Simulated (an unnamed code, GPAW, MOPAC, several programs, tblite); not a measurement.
**NaLaS2 from cheap methods to r2SCAN**

NaLaS2 is computed with 5 methods, from the cheapest up to r2SCAN.

Program: MOPAC, tblite, the unnamed code (versions at each run). Level of theory: no spin polarisation, static lattice; gaps from single points on the cell relaxed beforehand with r²SCAN. These are calculated values, not measurements.


## Step 1: Starting point

It takes space group R-3m (No. 166, trigonal). The conventional cell has a = 4.225 Å, b = 4.225 Å, c = 19.847 Å, α = 90.00°, β = 90.00°, γ = 120.00°. Na (site symmetry -3m) is surrounded by 6 S at 3.00 Å. La (site symmetry -3m) has 6 S at 2.90 Å as nearest neighbours. Around S (site symmetry 3m) lie 3 La at 2.90 Å and 3 Na at 3.00 Å.

Structure file:

```
CELL_PARAMETERS angstrom
2.11237 1.21958 6.61561
-2.11237 1.21958 6.61561
0.00000 -2.43915 6.61561
ATOMIC_POSITIONS crystal
Na 0.50000 0.50000 0.50000
La 0.00000 0.00000 0.00000
S 0.74557 0.74557 0.74557
S 0.25443 0.25443 0.25443
```

The structure type (database structure) is imposed and need not be the compound's stable one.

**Question.** The methods are PM7, GFN2-xTB (tblite), coarse PBE, PBE, r2SCAN. What gap does r2SCAN give on this cell, and which other methods (full PBE left aside) come nearest to r2SCAN and farthest in gap?

| quantity | value |
| --- | --- |
| r2SCAN | gap 2.92 eV, 25.56 Å³/atom, B₀ 58 GPa |
| gap: nearest and farthest of the other methods | coarse PBE (-0.38 eV), PM7 (+5.59 eV) |

**Reading.** Among the 3 methods compared for the gap (full PBE left aside), coarse PBE is nearest to r2SCAN and PM7 farthest. A minimal basis or a coarse cutoff and mesh shifts results by its own error, so closeness to r2SCAN can be chance. Cluster runs see only the k-points that fold onto the zone centre, so their gaps can miss the band edges. No volume is given for PM7, GFN2-xTB (tblite), which can hide a larger miss. CPU times: 1.9 s (coarse PBE); r2SCAN itself, 26 s. r2SCAN is a yardstick, not the truth: it usually gives gaps below the measured ones. Spin-orbit coupling is left out throughout.

Hardware for the timed runs behind this: 1 to 2 threads of Arm Neoverse V1. The hosts were shared with other jobs. The unnamed code was a development build.
